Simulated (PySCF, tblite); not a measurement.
# C7H4F4: geometry, infrared bands, NMR shifts, spin-spin couplings and electronic excitations

What infrared bands, NMR shifts, spin-spin couplings and electronic excitations should C7H4F4 (`Fc1ccc(C(F)(F)F)cc1`) show?

The runs use tblite 0.8.0 and PySCF 2.14.0, with density-fitted response routines of our own; the level of theory stands in each step. All values are computed, except where a source is named. Atoms count from 0, in the outputs and in this text.

## 1. Starting geometry

15 atoms, charge 0, multiplicity 1; geometry from: force field or distance geometry start.

Bonds of the start (Å): F0–C1 1.35, C1–C2 1.38, C2–C3 1.41, C3–C4 1.42, C4–C5 1.51, C5–F6 1.36, C5–F7 1.35, C5–F8 1.36, C4–C9 1.40, C9–C10 1.40, C10–C1 1.40, C2–H11 1.08, C3–H12 1.09, C9–H13 1.08, C10–H14 1.08.

## 2. Relaxing the molecule with GFN2-xTB

The job: settings as JSON, then the geometry in Å.

```
{"job": {"kind": "relax", "xc": "GFN2-xTB", "basis": "xTB"}, "charge": 0, "multiplicity": 1}
F      3.416900    -0.081100    -0.315200
C      2.070500    -0.042900    -0.198400
C      1.420200     1.168600    -0.236500
C      0.020400     1.213600    -0.118300
C     -0.706800     0.015700     0.086300
C     -2.216500     0.049400     0.194300
F     -2.677600     1.204300     0.752200
F     -2.820300    -0.051100    -1.008300
F     -2.704100    -0.965200     0.962100
C     -0.017300    -1.206600     0.123200
C      1.373800    -1.237500    -0.013400
H      1.974800     2.083600    -0.380500
H     -0.500600     2.165500    -0.144000
H     -0.552500    -2.140500     0.251100
H      1.914600    -2.167800     0.023700
```

Run with:

```
> OMP_NUM_THREADS=2 python probes_run.py task.json out
```

The driver reads the jobs from task.json and runs them one after another.

**Question.** This job is followed by: GFN2-xTB harmonic vibrations, gas phase; PBE0-D3(BJ)/def2-SVP geometry optimisation, gas phase; GIAO PBE0/pcSseg-1 NMR shielding, non-relativistic, gas phase; B3LYP/pcJ-1 indirect spin-spin coupling, non-relativistic, gas phase; TDDFT CAM-B3LYP/def2-SVPD, vertical, gas phase, core orbitals frozen in the response; GIAO B97-2/pcSseg-2 NMR shielding, non-relativistic, gas phase. What will the session give for the following? strongest single infrared mode (GFN2-xTB); zero-point energy (GFN2-xTB); rotational constants (main isotopes); 13C shifts against TMS (PBE0/pcSseg-1, means over atoms taken as alike); 1H shifts against TMS (PBE0/pcSseg-1, means over atoms taken as alike); 19F shifts against CFCl3 (PBE0/pcSseg-1, means over atoms taken as alike); potential on the surface of density 0.002 e/bohr³, 1st and 99th percentile; largest coupling of the table (B3LYP/pcJ-1); lowest singlet (CAM-B3LYP/def2-SVPD); brightest single state of those computed; lowest triplet; range of the shift of F0.

The runs gave:

| quantity | value |
| --- | --- |
| strongest single infrared mode (GFN2-xTB) | 1270 cm⁻¹, 316 km/mol |
| zero-point energy (GFN2-xTB) | 58.3 kcal/mol |
| rotational constants (main isotopes) | 2.85, 0.61, 0.55 GHz |
| 13C shifts against TMS (PBE0/pcSseg-1, means over atoms taken as alike) | 172.3, 134.1, 132.4, 128.9, 120.9 ppm |
| 1H shifts against TMS (PBE0/pcSseg-1, means over atoms taken as alike) | 7.84, 7.27 ppm |
| 19F shifts against CFCl3 (PBE0/pcSseg-1, means over atoms taken as alike) | -75.8, -104.3 ppm |
| measured, and computed on the same scale | F0 δ -108.1, -104.3 ppm |
| potential on the surface of density 0.002 e/bohr³, 1st and 99th percentile | -0.57 V and 1.24 V |
| largest coupling of the table (B3LYP/pcJ-1) | 1J(C,F) C5–F6, -336.5 Hz (mean over like pairs) |
| lowest singlet (CAM-B3LYP/def2-SVPD) | 5.42 eV (229 nm), f = 0.002 |
| brightest single state of those computed | state 4, 7.10 eV, f = 0.691 |
| lowest triplet | 4.05 eV |
| range of the shift of F0 | -108.6 to -104.3 ppm |

The optimisation took 14 steps and gained 0.082 eV; among the close pairs (by a distance rule), C3–C4 changed most, from 1.416 to 1.390 Å (GFN2-xTB). All 39 modes are real, so the xTB geometry is a minimum. The strongest single mode, at 1270 cm⁻¹, has its largest shares on C4, C5 and C1 (the list is cut at 3 atoms). Unscaled tight-binding wavenumbers are off by several per cent, some by more. Its intensities can rank the bands wrongly. The start of the PBE0/def2-SVP relaxation was shaken at random by about 0.01 Å, so part of the energy gained, and of the first lengths quoted, undoes that. The one measured 19F shift is missed by +3.8 ppm (computed less measured, unscaled). Vibration, temperature and solvent are missing from the calculation, and it holds one conformer, so part of the miss against the measured shifts is not the functional's. NICS(1)zz of -28 ppm above the planar ring from C1 marks a diatropic (aromatic) ring current. By nearest atom (PBE0/pcSseg-1), the HOMO sits on C1, C4 about 25 % each; C2, C10 about 10 % each and the LUMO on C2, C3, C10 about 19 % each; C9 16 %. In the run at B3LYP/pcJ-1, the largest coupling of the table is C5–F6 (mean over like pairs), -336.5 Hz, of which the Fermi-contact term gives -311.5 Hz. Density functionals describe couplings to fluorine poorly, F–F couplings above all, so those rows are rough. In ppm, F0 moves most: its shift spreads over 4.2 ppm, from -108.6 (B97-2/pcSseg-2) to -104.3 (PBE0/pcSseg-1). The conformer search found further structures of the same energy, which may be mirror or relabelled copies of this one.

**Sources of the measured values.**

From G. Saielli, R. Bini, A. Bagno, Computational 19F NMR. 2. Organic compounds, RSC Adv. 2014, ESI (exp. from Berger-Braun-Kalinowski 1994 and Everett 1995): 19F shift of F0 against CFCl3 (phase not stated) -108.1 ppm.

Wall time of the runs with 15 atoms in the input: PBE0/pcSseg-1 NMR shielding in PySCF, 15 s; TDDFT CAM-B3LYP/def2-SVPD in PySCF, 36 s; PBE0-D3(BJ)/def2-SVP geometry optimisation in PySCF, 41 s; B3LYP/pcJ-1 indirect spin-spin coupling in PySCF, 42 s; B97-2/pcSseg-2 NMR shielding in PySCF, 44 s. They ran on 2 threads of AMD EPYC 9R45. The times give a sense of scale, and aren't a controlled comparison. The hosts were shared with other jobs, which can slow a run.
